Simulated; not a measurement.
Molecular dynamics of Mg₈Si₄HO

input.yaml

```yaml
crystal:
  lattice:
    - [6.391, 0.0, 0.0]
    - [0.0, 6.391, 0.0]
    - [0.0, 0.0, 18.79325]
  atoms:
    - { symbol: Mg, position: [0.25, 0.75, 0.3082623] }
    - { symbol: Mg, position: [0.25, 0.25, 0.3082623] }
    - { symbol: Si, position: [0.0, 0.0, 0.0532106] }
    - { symbol: Mg, position: [0.25, 0.25, 0.1382278] }
    - { symbol: Mg, position: [0.25, 0.75, 0.1382278] }
    - { symbol: Si, position: [0.0, 0.5, 0.223245] }
    - { symbol: Mg, position: [0.75, 0.75, 0.1382278] }
    - { symbol: Mg, position: [0.75, 0.25, 0.1382278] }
    - { symbol: Si, position: [0.5, 0.0, 0.223245] }
    - { symbol: Mg, position: [0.75, 0.25, 0.3082623] }
    - { symbol: Mg, position: [0.75, 0.75, 0.3082623] }
    - { symbol: Si, position: [0.5, 0.5, 0.0532106] }
    - { symbol: O, position: [0.4960938, 0.500279, 0.4267081] }
    - { symbol: H, position: [0.4591005, 0.4713835, 0.476194] }
basis:
  ecutwfc: 500.0
kpoints:
  mp_grid: { grid: [2, 2, 1] }
hamiltonian:
  xc: r2scan
  dispersion: d3bj
scf:
  occupations: { method: fermi_dirac, width: 0.05 }
  lower_state_search: "off"
md:
  timestep: 0.5
  n_steps: 100
  ensemble: nve
  initial_velocities: zero
  seed: 100031
  initial_site_velocities:
    - { site: 12, velocity: [0.0, 0.0, -0.041255] }
    - { site: 13, velocity: [0.0, 0.0, -0.041255] }
  constraints: [{ sites: [2, 11] }]
```

Run as:

```bash
$ dft run input.yaml --threads 2 --pin off --max-ram 5120MiB --backend cpu --events-out ev --progress --plain --runs-dir out
```

It starts from an unrelaxed structure (largest force component 1.58 eV/Å).

Output, in part (step lines):

```
md step     0: t =     0.00 fs  T =   967.0 K  F+E_penalty+E_count = -18546.52298603 eV  E_kin = 1.499994 eV  conserved = -18545.02299175 eV  (11 SCF iters)
[... lines left out ...]
```

The steps, from the saved trajectory:

```json
{"time (fs)": "0.0", "T (K)": "967", "potential energy less start (eV)": "0.000", "conserved less start (meV/atom)": "0.00"}
{"time (fs)": "1.5", "T (K)": "1065", "potential energy less start (eV)": "-0.153", "conserved less start (meV/atom)": "-0.01"}
{"time (fs)": "3.0", "T (K)": "1169", "potential energy less start (eV)": "-0.313", "conserved less start (meV/atom)": "-0.01"}
{"time (fs)": "4.5", "T (K)": "1278", "potential energy less start (eV)": "-0.482", "conserved less start (meV/atom)": "0.00"}
{"time (fs)": "6.0", "T (K)": "1398", "potential energy less start (eV)": "-0.668", "conserved less start (meV/atom)": "-0.01"}
{"time (fs)": "7.5", "T (K)": "1521", "potential energy less start (eV)": "-0.860", "conserved less start (meV/atom)": "-0.01"}
{"time (fs)": "9.0", "T (K)": "1649", "potential energy less start (eV)": "-1.058", "conserved less start (meV/atom)": "0.00"}
{"time (fs)": "10.5", "T (K)": "1785", "potential energy less start (eV)": "-1.269", "conserved less start (meV/atom)": "-0.01"}
{"time (fs)": "12.0", "T (K)": "1922", "potential energy less start (eV)": "-1.481", "conserved less start (meV/atom)": "-0.01"}
{"time (fs)": "13.5", "T (K)": "2060", "potential energy less start (eV)": "-1.695", "conserved less start (meV/atom)": "-0.01"}
{"time (fs)": "15.0", "T (K)": "2201", "potential energy less start (eV)": "-1.914", "conserved less start (meV/atom)": "-0.02"}
{"time (fs)": "16.5", "T (K)": "2335", "potential energy less start (eV)": "-2.122", "conserved less start (meV/atom)": "-0.02"}
{"time (fs)": "18.0", "T (K)": "2463", "potential energy less start (eV)": "-2.321", "conserved less start (meV/atom)": "-0.02"}
{"time (fs)": "19.5", "T (K)": "2585", "potential energy less start (eV)": "-2.510", "conserved less start (meV/atom)": "-0.03"}
{"time (fs)": "21.0", "T (K)": "2689", "potential energy less start (eV)": "-2.671", "conserved less start (meV/atom)": "-0.03"}
{"time (fs)": "22.5", "T (K)": "2774", "potential energy less start (eV)": "-2.803", "conserved less start (meV/atom)": "-0.03"}
{"time (fs)": "24.0", "T (K)": "2839", "potential energy less start (eV)": "-2.904", "conserved less start (meV/atom)": "-0.04"}
{"time (fs)": "25.5", "T (K)": "2874", "potential energy less start (eV)": "-2.959", "conserved less start (meV/atom)": "-0.04"}
{"time (fs)": "27.0", "T (K)": "2883", "potential energy less start (eV)": "-2.972", "conserved less start (meV/atom)": "-0.04"}
{"time (fs)": "28.5", "T (K)": "2867", "potential energy less start (eV)": "-2.948", "conserved less start (meV/atom)": "-0.04"}
{"time (fs)": "30.0", "T (K)": "2820", "potential energy less start (eV)": "-2.875", "conserved less start (meV/atom)": "-0.04"}
{"time (fs)": "31.5", "T (K)": "2749", "potential energy less start (eV)": "-2.764", "conserved less start (meV/atom)": "-0.03"}
{"time (fs)": "33.0", "T (K)": "2659", "potential energy less start (eV)": "-2.626", "conserved less start (meV/atom)": "-0.03"}
{"time (fs)": "34.5", "T (K)": "2550", "potential energy less start (eV)": "-2.456", "conserved less start (meV/atom)": "-0.02"}
{"time (fs)": "36.0", "T (K)": "2428", "potential energy less start (eV)": "-2.266", "conserved less start (meV/atom)": "-0.02"}
{"time (fs)": "37.5", "T (K)": "2299", "potential energy less start (eV)": "-2.066", "conserved less start (meV/atom)": "-0.02"}
{"time (fs)": "39.0", "T (K)": "2162", "potential energy less start (eV)": "-1.854", "conserved less start (meV/atom)": "-0.02"}
{"time (fs)": "40.5", "T (K)": "2021", "potential energy less start (eV)": "-1.634", "conserved less start (meV/atom)": "-0.01"}
{"time (fs)": "42.0", "T (K)": "1881", "potential energy less start (eV)": "-1.418", "conserved less start (meV/atom)": "-0.01"}
{"time (fs)": "43.5", "T (K)": "1741", "potential energy less start (eV)": "-1.201", "conserved less start (meV/atom)": "-0.01"}
{"time (fs)": "45.0", "T (K)": "1601", "potential energy less start (eV)": "-0.984", "conserved less start (meV/atom)": "-0.01"}
{"time (fs)": "46.5", "T (K)": "1469", "potential energy less start (eV)": "-0.779", "conserved less start (meV/atom)": "-0.01"}
{"time (fs)": "48.0", "T (K)": "1344", "potential energy less start (eV)": "-0.585", "conserved less start (meV/atom)": "-0.01"}
{"time (fs)": "49.5", "T (K)": "1224", "potential energy less start (eV)": "-0.398", "conserved less start (meV/atom)": "0.00"}
```

The run went to its last step. The conserved energy stayed within 0.043 meV per atom of its start (net change -0.0005 meV per atom), so the integration is sound. A run of 0.05 ps of so small a system gives no equilibrium averages. Limits of this set-up: coarse k mesh, thin slab, slab without dipole correction, odd electron count without spin.

Mean squared displacements from the first frame to the last: Mg 0.00 Å², Si 0.05 Å², O 8.49 Å², H 8.39 Å².

Last frame:

```xyz
14
Lattice="6.3910 0.0000 0.0000 0.0000 6.3910 0.0000 0.0000 0.0000 18.7933" Properties=species:S:1:pos:R:3
Mg 1.619 4.763 5.812
Mg 1.632 1.635 5.816
Si 0.000 0.000 1.000
Mg 1.614 1.613 2.529
Mg 1.615 4.779 2.530
Si -0.011 3.195 4.516
Mg 4.777 4.777 2.531
Mg 4.778 1.615 2.531
Si 3.193 -0.005 4.517
Mg 4.776 1.606 5.802
Mg 4.801 4.804 5.789
Si 3.196 3.196 1.000
O 3.116 3.160 5.106
H 3.235 3.191 6.073
```

Time of the run: 28 min on 2 threads of Intel(R) Xeon(R) Platinum 8259CL CPU @ 2.50GHz (Skylake/Cascade Lake), on a shared host, peak memory 2.6 GiB.
